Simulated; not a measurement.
**NiS (P6_3/mmc): equation of state**

Aim: the bulk modulus of NiS (P6_3/mmc) from energies at several volumes around the relaxed one, with shape and atoms relaxed at each.

Computed with an electronic-structure code (DFT PBE+U (U_eff = 6.2 eV on Ni 3d), scalar-relativistic, plane waves, PAW, unless a step's input says otherwise).

These runs use a low cutoff (300 eV) and a coarse mesh on purpose, to show what cheap settings give: their numbers aren't properties of the material.

**1. The starting structure**

Symmetry: P6_3/mmc, No. 194, hexagonal system. The conventional cell has a = 3.539 Å, b = 3.539 Å, c = 5.625 Å, α = 90.00°, β = 90.00°, γ = 120.00°. Around Ni (site symmetry -3m) lie 6 S at 2.48 Å and 2 Ni at 2.81 Å. S (site symmetry -6m2) is surrounded by 6 Ni at 2.48 Å.

Coordinates:

```cif
data_structure
_symmetry_space_group_name_H-M 'P 1'
_symmetry_Int_Tables_number 1
_cell_length_a 3.5383
_cell_length_b 3.5392
_cell_length_c 5.6253
_cell_angle_alpha 90.000
_cell_angle_beta 90.000
_cell_angle_gamma 120.009
_cell_volume 61.00
loop_
_atom_site_label
_atom_site_type_symbol
_atom_site_fract_x
_atom_site_fract_y
_atom_site_fract_z
_atom_site_occupancy
Ni1 Ni 0.00000 0.00000 0.00000 1
Ni2 Ni 0.00000 0.00000 0.50000 1
S1 S 0.33332 0.66666 0.25000 1
S2 S 0.66668 0.33334 0.75000 1
```

An earlier run at PBE+U (U_eff = 6.2 eV on Ni 3d) left this cell at 15.251 Å³/atom and -0.02 GPa (4×4×4 mesh). The large moments point both ways and cancel.

Volume factors to run: 0.980, 1.020, 0.960, 1.040.

**2. At 0.980 of the relaxed volume**

The input, input.yaml:

```yaml
crystal:
  lattice:
    - [3.5145649675, -0.0005283165, 4.044e-07]
    - [-1.7577400192, 3.0444950198, 0.0]
    - [6.499e-07, 3.752e-07, 5.5875642006]
  atoms:
    - { symbol: Ni, position: [0.0, 0.0, 0.0], spin: 1.62 }
    - { symbol: Ni, position: [0.0, 0.0, 0.5], spin: -1.62 }
    - { symbol: S, position: [0.3333187126, 0.6666593563, 0.2499997842] }
    - { symbol: S, position: [0.6666812874, 0.3333406437, 0.7500002158] }
basis:
  ecutwfc: 300
  ecutrho_ratio: 4
kpoints:
  mp_grid: { grid: [4, 4, 4] }
hamiltonian:
  xc: pbe
  hubbard:
    sites:
      - { species: Ni, l: d, u_eff: 6.2, starting_ns: start.occupation_matrices }
    ns_hold: { iters: 6 }
scf:
  occupations: { method: gaussian, width: 0.05 }
  lower_state_search: "off"
output:
  forces: true
  stress: true
  eigenvalues: true
  populations: true
magnetization:
  spin_polarized: true
relax:
  f_tol: 0.01
  max_steps: 40
  cell: { stress_tol: 0.1, fix: [volume] }
```

The open shells start from the occupation matrices of the run at the neighbouring geometry (file start.occupation_matrices).

Launch:

```bash
$ dft run input.yaml --threads 1 --pin off --max-ram 2560MiB --backend cpu --events-out ev --progress --plain --runs-dir out
```

The log of the run:

```text
Warning: basis.ecutwfc = 300 eV is below the records' recommended 420 eV, and the density's cutoff is lower with it unless basis.ecutrho_ratio is high enough to keep the records' density cutoff: compare with a run at a higher cutoff
Warning: basis.ecutrho_ratio = 4 (ecutrho = 1200 eV) is below the records' recommended 1680 eV
Warning: RAYON_NUM_THREADS=1 ignored (pool sized by the plan → 1); use --threads N
Ni: projections on atomic orbitals take those of the free atom [Ne] 3s2 3p6 3d8 4s2, of charge +0.00 (hamiltonian.pseudopotentials.projection_atoms); the dataset's partial waves leave at most 1.6e-6 of an orbital's norm unspanned inside its sphere
S: projections on atomic orbitals take those of the free atom [Ne] 3s2 3p4, of charge +0.00 (hamiltonian.pseudopotentials.projection_atoms); the dataset's partial waves leave at most 1.6e-7 of an orbital's norm unspanned inside its sphere
hamiltonian.hubbard.sites[].starting_ns: atoms 0, 1 take their starting occupation matrices from start.occupation_matrices, whose run converged (SHA-256 )
Engine: dft, aarch64-unknown-linux-gnu
Pseudopotentials: kind: paw
Pseudopotential: Ni, paw, valence charge 18, recommended cutoff 420 eV (normal), Ni.paw
Pseudopotential: S, paw, valence charge 6, recommended cutoff 420 eV (normal), S.paw
Functional definition: PBE
  parameter kappa = 0.804
  parameter beta = 0.06672455060314922
  exchange = pbe_x(kappa = kappa, mu = beta*pi^2/3)
  correlation = pbe_c(beta = beta)
Crystal: 4 atoms, lattice volume = 59.782 Å³
Basis set: ecut = 300 eV, 687 PW (Γ), exchange–correlation on 40×40×64 points (8 copies of the dense FFT grid, shifted against one another)
Bands: 31, of which v1, the nominal top of the filled ones, is band 24 counted from 1 (23 counted from 0)
Symmetry: 4 space group operations
Space group: C2/m (ITA 12), of the structure as read, at distance tolerance 3.9e-5 Å
Magnetic group: BNS 63.463 (UNI 561), of the structure as read, at distance tolerance 3.9e-5 Å
k-points: 24 of 64
Non-local potential: Ni, projectors of the file, l = 0: 3, l = 1: 2, l = 2: 3, l = 3: 1
Non-local potential: S, projectors of the file, l = 0: 2, l = 1: 2, l = 2: 2
PAW form: soft (Blöchl's): semilocal exchange-correlation on the pseudo side does not see the compensation charge
PAW one-centre angular grid: Ni, 590 points (default); XC on 64 Gauss nodes
PAW one-centre angular grid: S, 110 points (default); XC on 64 Gauss nodes
Initial density: superposition of atomic densities (chi_scale 0.1, normalization cell)
Starting moments: Σ|m| = 3.24 μB on 2 of 4 sites
Starting magnetic order: altermagnet, d-wave, planar spin-momentum locking; spin-degenerate planes through Γ normal to [0 0 1], [2 1 0] of the run's lattice
Initial wavefunctions: pseudopotential atomic-orbital guess
Functional: x = pbe(κ = 0.804, μ = 0.2195149727645171), c = pbe(β = 0.06672455060314922)
SCF iter   1: F=—  HF=-13479.592071 eV  |F-HF|=—  |Δ(HF+E_count)|=         —  Δρ=5.58e-2 (↑5.58e-2 ↓5.58e-2)  dr2=2.43e0  dr2_m=5.03e-1  M=0.000 μB ∫|m|=2.759 μB  β_m=0.30  ethr=3.10e-3  ⟨swp⟩=4.6  Hψ=5434  notcnv=0
preconditioner: auto → Resta (q_TF=auto, 2.630 Å⁻¹)  ε∞=7.4  [insulator: Δε(μ)=0.487 eV  Ē_g=10.697 eV  σ=0.050 eV  W_gap=1.00  n_scr=22 (ndim 8)  ℏωp=27.2 eV  f_vac=0.000  D(μ)=0.00/eV (n_scr^D=0)  ε∞_Penn≈7.4]
spin=Collinear: Resta preconditioning applied to the charge; magnetization (m = ρ↑ − ρ↓) channel mixes plain (no charge-response kernel on spin).
SCF iter   2: F=—  HF=-13479.798175 eV  |F-HF|=—  |Δ(HF+E_count)|=   2.06e-1  Δρ=3.53e-2 (↑3.53e-2 ↓3.53e-2)  dr2=3.89e-1  dr2_m=3.32e-1  M=0.000 μB ∫|m|=3.082 μB  β_m=1.00  ethr=3.10e-3  ⟨swp⟩=2.5  Hψ=2672  notcnv=0  defer=108
SCF iter   3: F=—  HF=-13479.870965 eV  |F-HF|=—  |Δ(HF+E_count)|=   7.28e-2  Δρ=1.82e-2 (↑1.82e-2 ↓1.82e-2)  dr2=2.24e-1  dr2_m=3.95e-3  M=0.000 μB ∫|m|=3.174 μB  β_m=1.00  ethr=8.10e-4  ⟨swp⟩=3.0  Hψ=2760  notcnv=0  defer=108
SCF iter   4: F=—  HF=-13480.033802 eV  |F-HF|=—  |Δ(HF+E_count)|=   1.63e-1  Δρ=6.55e-3 (↑6.55e-3 ↓6.54e-3)  dr2=4.93e-2  dr2_m=5.36e-4  M=0.000 μB ∫|m|=3.161 μB  β_m=0.30  ethr=4.67e-4  ⟨swp⟩=2.0  Hψ=2641  notcnv=0  defer=116
SCF iter   5: F=—  HF=-13480.113566 eV  |F-HF|=—  |Δ(HF+E_count)|=   7.98e-2  Δρ=3.69e-3 (↑3.69e-3 ↓3.69e-3)  dr2=8.07e-3  dr2_m=3.66e-3  M=0.000 μB ∫|m|=3.226 μB  β_m=1.00  ethr=1.03e-4  ⟨swp⟩=2.0  Hψ=2188  notcnv=0  defer=116
SCF iter   6: F=—  HF=-13480.156484 eV  |F-HF|=—  |Δ(HF+E_count)|=   4.29e-2  Δρ=1.43e-3 (↑1.42e-3 ↓1.43e-3)  dr2=2.96e-3  dr2_m=3.06e-4  M=0.000 μB ∫|m|=3.243 μB  β_m=1.00  ethr=1.68e-5  ⟨swp⟩=2.0  Hψ=2254  notcnv=0  defer=116
SCF iter   7: F=—  HF=-13480.184596 eV  |F-HF|=—  |Δ(HF+E_count)|=   2.81e-2  Δρ=7.12e-4 (↑7.12e-4 ↓7.10e-4)  dr2=1.00e-3  dr2_m=7.97e-6  M=0.000 μB ∫|m|=3.245 μB  β_m=0.30  ethr=6.17e-6  ⟨swp⟩=2.0  Hψ=1862  notcnv=0  defer=116
Mixer restart at iter 7: flushing history
spin-set hold released at iteration 7 (site moments contracting): the magnetisation degrees of freedom join the quasi-Newton model from the next iteration; the mixer history was flushed
SCF iter   8: F=—  HF=-13480.201215 eV  |F-HF|=—  |Δ(HF+E_count)|=         —  Δρ=4.22e-4 (↑4.22e-4 ↓4.22e-4)  dr2=9.87e-5  dr2_m=9.41e-6  M=0.000 μB ∫|m|=3.240 μB  β_m=0.30  ethr=2.08e-6  ⟨swp⟩=2.0  Hψ=2534  notcnv=0  defer=116
SCF iter   9: F=—  HF=-13480.209584 eV  |F-HF|=—  |Δ(HF+E_count)|=   8.37e-3  Δρ=3.18e-4 (↑3.17e-4 ↓3.18e-4)  dr2=5.12e-5  dr2_m=7.41e-6  M=0.000 μB ∫|m|=3.240 μB  β_m=0.65  ethr=2.06e-7  ⟨swp⟩=2.0  Hψ=2791  notcnv=0  defer=116
[... 5 lines left out ...]
SCF 1 converged in 14 iterations: F = -13480.217918 eV  dr2 = 2.96e-8
relax step   1: F+E_penalty+E_count = -13480.21791810 eV  Δ(F+E_penalty+E_count) = +0.000e0 eV  max|allowed force component| = 2.147e-5 eV/Å  Δτ_max = 0.0000 Å  P = +1.960 GPa  Ω = 59.782 Å³  fix = [volume]  reactions: volume +1.960 GPa  (14 SCF iters, dr2 threshold 1.00e-7 eV, accepted)
Initial density: handed on by an earlier stage of this run
Starting moments: Σ|m| = 3.24 μB on 2 of 4 sites; this step starts from the density that it was given
Initial wavefunctions: pseudopotential atomic-orbital guess (no wavefunctions were taken with the density)
[... 2 lines left out ...]
preconditioner: auto → Resta (q_TF=auto, 2.630 Å⁻¹)  ε∞=7.4  [insulator: Δε(μ)=1.338 eV  Ē_g=10.721 eV  σ=0.050 eV  W_gap=1.00  n_scr=22 (ndim 8)  ℏωp=27.2 eV  f_vac=0.002  D(μ)=0.00/eV (n_scr^D=0)  ε∞_Penn≈7.4]
spin=Collinear: Resta preconditioning applied to the charge; magnetization (m = ρ↑ − ρ↓) channel mixes plain (no charge-response kernel on spin).
[... 3 lines left out ...]
SCF iter   5: F=—  HF=-13480.217918 eV  |F-HF|=—  |Δ(HF+E_count)|=  5.46e-11  Δρ=3.53e-7 (↑1.70e-7 ↓3.53e-7)  dr2=1.16e-10  dr2_m=6.94e-12  M=0.000 μB ∫|m|=3.241 μB  β_m=0.70  ethr=1.00e-12  ⟨swp⟩=1.1  Hψ=1495  notcnv=0
SCF iter   6: F=—  HF=-13480.217918 eV  |F-HF|=—  |Δ(HF+E_count)|=    0.00e0  Δρ=4.34e-8 (↑4.10e-8 ↓4.34e-8)  dr2=2.94e-12  dr2_m=8.29e-14  M=0.000 μB ∫|m|=3.241 μB  β_m=0.78  ethr=1.00e-12  ⟨swp⟩=1.0  Hψ=1488  notcnv=0
SCF iter   7: F=—  HF=-13480.217918 eV  |F-HF|=—  |Δ(HF+E_count)|=  1.82e-12  Δρ=2.69e-8 (↑2.69e-8 ↓2.07e-8)  dr2=6.41e-13  dr2_m=1.29e-13  M=0.000 μB ∫|m|=3.241 μB  β_m=0.78  ethr=1.00e-12  ⟨swp⟩=1.4  Hψ=3231  notcnv=0
Mixer restart at iter 7: flushing history
SCF iter   8: F=—  HF=-13480.217918 eV  |F-HF|=—  |Δ(HF+E_count)|=         —  Δρ=3.17e-8 (↑3.17e-8 ↓2.17e-8)  dr2=7.87e-13  dr2_m=1.72e-13  M=0.000 μB ∫|m|=3.241 μB  β_m=0.78  ethr=1.00e-12  ⟨swp⟩=1.0  Hψ=1488  notcnv=0
SCF iter   9: F=—  HF=-13480.217918 eV  |F-HF|=—  |Δ(HF+E_count)|=   9.15e-9  Δρ=1.83e-6 (↑1.83e-6 ↓1.82e-6)  dr2=1.57e-9  dr2_m=9.44e-10  M=0.000 μB ∫|m|=3.241 μB  β_m=0.89  ethr=1.00e-12  ⟨swp⟩=3.4  Hψ=3474  notcnv=0
SCF iter  10: F=—  HF=-13480.217918 eV  |F-HF|=—  |Δ(HF+E_count)|=   4.64e-9  Δρ=1.64e-6 (↑1.63e-6 ↓1.64e-6)  dr2=7.60e-10  dr2_m=6.77e-10  M=0.000 μB ∫|m|=3.241 μB  β_m=0.94  ethr=1.00e-12  ⟨swp⟩=2.0  Hψ=2640  notcnv=0
SCF iter  11: F=—  HF=-13480.217918 eV  |F-HF|=—  |Δ(HF+E_count)|=   3.33e-9  Δρ=1.98e-6 (↑1.98e-6 ↓1.97e-6)  dr2=3.71e-9  dr2_m=6.28e-10  M=0.000 μB ∫|m|=3.241 μB  β_m=0.97  ethr=1.00e-12  ⟨swp⟩=2.0  Hψ=2634  notcnv=0
SCF iter  12: F=—  HF=-13480.217918 eV  |F-HF|=—  |Δ(HF+E_count)|=   2.13e-9  Δρ=1.03e-6 (↑1.03e-6 ↓9.98e-7)  dr2=1.28e-9  dr2_m=1.44e-10  M=0.000 μB ∫|m|=3.241 μB  β_m=0.99  ethr=1.00e-12  ⟨swp⟩=2.0  Hψ=2640  notcnv=0
SCF iter  13: F=-13480.217918 eV  HF=-13480.217918 eV  |F-HF|=8.91e-11  |Δ(HF+E_count)|=  1.67e-10  Δρ=2.80e-7 (↑2.43e-7 ↓2.80e-7)  dr2=9.51e-11  dr2_m=8.07e-12  M=0.000 μB ∫|m|=3.241 μB  ethr=1.00e-12  ⟨swp⟩=2.1  Hψ=4694  notcnv=0
SCF 2 converged in 13 iterations: F = -13480.217918 eV  dr2 = 9.51e-11
relax step   2: F+E_penalty+E_count = -13480.21791812 eV  Δ(F+E_penalty+E_count) = -2.787e-8 eV  max|allowed force component| = 1.809e-5 eV/Å  Δτ_max = 0.0000 Å  P = +1.960 GPa  Ω = 59.782 Å³  fix = [volume]  reactions: volume +1.960 GPa  stress off target by 3.34e-2 GPa on what of the cell is left free  SCF on the basis re-selected at this cell (its energy is not comparable with the rows above)  (13 SCF iters)
basis re-selected at this cell: Δ(F+E_penalty+E_count) = -2.787e-8 eV, ΔP = +0.000 GPa vs the last step (what re-selecting the basis moved, of the pressure what is left beyond the Pulay correction that the steps carried, after the strain that the cell walked since its last selection, with what the two solves' SCF thresholds leave and, on support functions, any second-order correction that the steps lacked; it is no measure of the basis error at this ecutwfc). This SCF's stress stands 3.34e-2 GPa from its target on what of the cell is left free (relax.cell.stress_tol is 1.00e-1 GPa) and its largest allowed force component is 1.81e-5 eV/Å (relax.f_tol is 1.00e-2 eV/Å): within both
SCF converged after 13 iterations
Magnetization: 0.0000 μB (24.0000 up, 24.0000 down)
Absolute magnetization: 3.2405 μB (∫|ρ↑−ρ↓|, with the PAW one-centre terms)
Spin contamination: 1.7853 ħ² per cell (⟨S²⟩ above its minimum at these occupations)
Per-site moments (μB) at R_I (Å): [(1.4538037020093528, 1.0161370146988833), (-1.453804151522331, 1.0161378324209933), (6.320092223670277e-8, 1.0161370146988833), (6.32009221533056e-8, 1.0161370146988833)]
Free energy (F): -13480.217918 eV
Harris-Foulkes:  -13480.217918 eV  (|F-HF|=8.91e-11)
Internal energy: -13480.217918 eV  (E = F + TS)
E sigma→0 (E₀):  -13480.217918 eV
Fermi energy:    11.486970 eV
--- Per-component energies (eV) ---
  E_band       = -838.466839
  E_kinetic    = 771.141806
  E_local      = -9226.825310  (includes V_loc(G=0)·N_el)
  E_nonlocal   = 1355.178965
  E_hartree    = 3897.573337
  E_xc         = -360.136729
  E_vxc        = -388.651583  (∫ρ·V_xc dr)
  E_hubbard    = 2.827962  (on-site DFT+U / exact-exchange correction)
  E_vhub       = -46.975298  (the Hubbard potential's part of the band-sum identity)
  E_paw        = -4479.881412  (= ΣΔE_a)
  E_vpaw       = -1097.472228  (= ΣTr[D̂ρ^β])
  E_aug_tail   = -0.011007  (compensation charges beyond the density's cutoff)
  E_ewald      = -5440.085531
  E_smearing   = -0.000000  (= −TS)
  E_closure    = -0.000000  (closes the sum)
  Σ components = -13480.217918   (vs F -13480.217918, Δ=0.00e0)
--- Specified on-site occupations, and those of the state reported ---
  electrons in the specified blocks: 16.9545 specified, 16.9778 found
  site 1 (l=d) ↑: largest change of an orbital's occupation 0.0079; electrons 3.5091 specified, 3.5234 found; spectral distance 0.0112
  site 0 (l=d) ↓: largest change of an orbital's occupation 0.0079; electrons 3.5091 specified, 3.5234 found; spectral distance 0.0112
  site 0 (l=d) ↑: largest change of an orbital's occupation 0.0007; electrons 4.9682 specified, 4.9655 found; spectral distance 0.0012
  site 1 (l=d) ↓: largest change of an orbital's occupation 0.0007; electrons 4.9682 specified, 4.9655 found; spectral distance 0.0012
--- Forces (eV/Å), atoms counted from 1 ---
  atom   1  Ni     0.00000000     0.00000000     0.00000000
  atom   2  Ni     0.00000000     0.00000000     0.00000000
  atom   3  S     -0.00001809    -0.00001044     0.00001301
  atom   4  S      0.00001809     0.00001044    -0.00001301
  max |Σ_I F_I| component: 0.00e0 eV/Å
--- Stress (GPa, compression-positive) ---
        1.984955       0.013877      -0.000006
        0.013877       1.968932      -0.000004
       -0.000006      -0.000004       1.926908
  P = ⅓ Tr σ = 1.9603 GPa (19.603 kbar)
--- Band table (eV; the first three rows and the last of 48) ---
  k-point 0 ↑: bands = ["-93.8553", "-92.0083", "-54.2242", "-54.1899", "-54.1893", "-52.4162", "-52.3941", "-52.3939", "-3.3825", "-1.4692", "3.7853", "3.9449", "3.9458", "4.8408", "5.1776", "5.1781", "6.0460", "6.0466", "7.4311", "9.3766", "9.3769", "10.2162", "10.2182", "10.6216", "12.9935", "12.9941", "14.7658", "15.1829", "18.2348", "18.2398", "20.9344"]
  k-point 1 ↑: bands = ["-93.8551", "-92.0082", "-54.2211", "-54.1901", "-54.1894", "-52.4136", "-52.3943", "-52.3940", "-3.1762", "-1.8658", "3.9553", "3.9562", "4.2394", "4.9925", "5.2001", "5.2006", "6.0179", "6.0185", "7.4169", "9.1190", "9.1190", "9.5512", "10.5562", "10.5579", "12.9598", "12.9604", "15.5535", "15.6702", "18.2937", "18.2985", "19.8466"]
  k-point 2 ↑: bands = ["-93.8550", "-92.0081", "-54.2260", "-54.1900", "-54.1894", "-52.4181", "-52.3943", "-52.3940", "-2.6074", "-2.6031", "3.9627", "3.9636", "4.6239", "5.2231", "5.2236", "5.2512", "5.9876", "5.9883", "7.8813", "8.0883", "8.9423", "8.9423", "10.8171", "10.8189", "12.9170", "12.9177", "16.1515", "16.2721", "18.7203", "18.7248", "18.7269"]
  k-point 23 ↓: bands = ["-93.8550", "-92.0080", "-54.2264", "-54.1934", "-54.1929", "-52.4183", "-52.3981", "-52.3968", "-1.6559", "-1.3839", "4.0019", "4.1174", "4.3721", "4.4311", "5.0991", "5.4759", "5.7270", "6.2348", "6.2434", "6.8424", "8.4088", "8.4821", "9.6327", "9.9219", "12.3440", "12.9496", "14.5364", "14.6920", "17.5426", "17.5876", "20.6465"]
Occupation matrices written to <dir>
--- Relaxed structure (1 steps of the walk, 1 accepted, 1 SCFs on fresh bases) ---
  F+E_penalty+E_count = -13480.21791812 eV   max|allowed force component| = 1.809e-5 eV/Å   (the final SCF, on the basis selected at the relaxed cell)
  cell:  # Å, volume = 59.7822 Å³
    - [3.5145649674908794, -0.0005283164947360156, 4.043972838328505e-7]
    - [-1.7577400191908776, 3.0444950198052667, 5.432334299103286e-12]
    - [6.498956828762748e-7, 3.75207477477635e-7, 5.5875642006]
  atoms:
    - { symbol: Ni, position: [0.0, 0.0, 0.0] }
    - { symbol: Ni, position: [0.0, 0.0, 0.5000000000000001] }
    - { symbol: S, position: [0.33331871259999996, 0.6666593562999998, 0.2499997842] }
    - { symbol: S, position: [0.6666812874, 0.33334064369999994, 0.7500002158] }
--- Löwdin populations: 4 sites ---
  site symbol       q [e]    m [muB]
     0     Ni     17.1052     1.4114
     1     Ni     17.1052    -1.4114
     2      S      6.7454     0.0000
     3      S      6.7454     0.0000
  spilling = 0.006227 (of n_electrons = 48.000000)
```

Wall time 12 s (1 thread of Arm Neoverse V1, shared host); peak memory 0.36 GiB.

How the relaxation went:

| step | energy from step 1 (meV/atom) | largest force component (eV/Å) | pressure (GPa) | volume (Å³/atom) |
| --- | --- | --- | --- | --- |
| 1 | 0.0 | 0.000 | 1.96 | 14.946 |
| 2 | 0.0 | 0.000 | 1.96 | 14.946 |

Step 1 is the start. Step 2 repeats the geometry before it on a plane-wave basis chosen anew for the final cell, which leaves the energy as it was. The run keeps the 4 symmetry operations that it found, so it can't reach a distortion that breaks them.

This gives: volume 14.946 Å³/atom, pressure 1.96 GPa, mesh gap 1.34 eV, moments in the atoms' spheres Ni 1.45, -1.45 μB.

(Continued in part 2 of 4.)
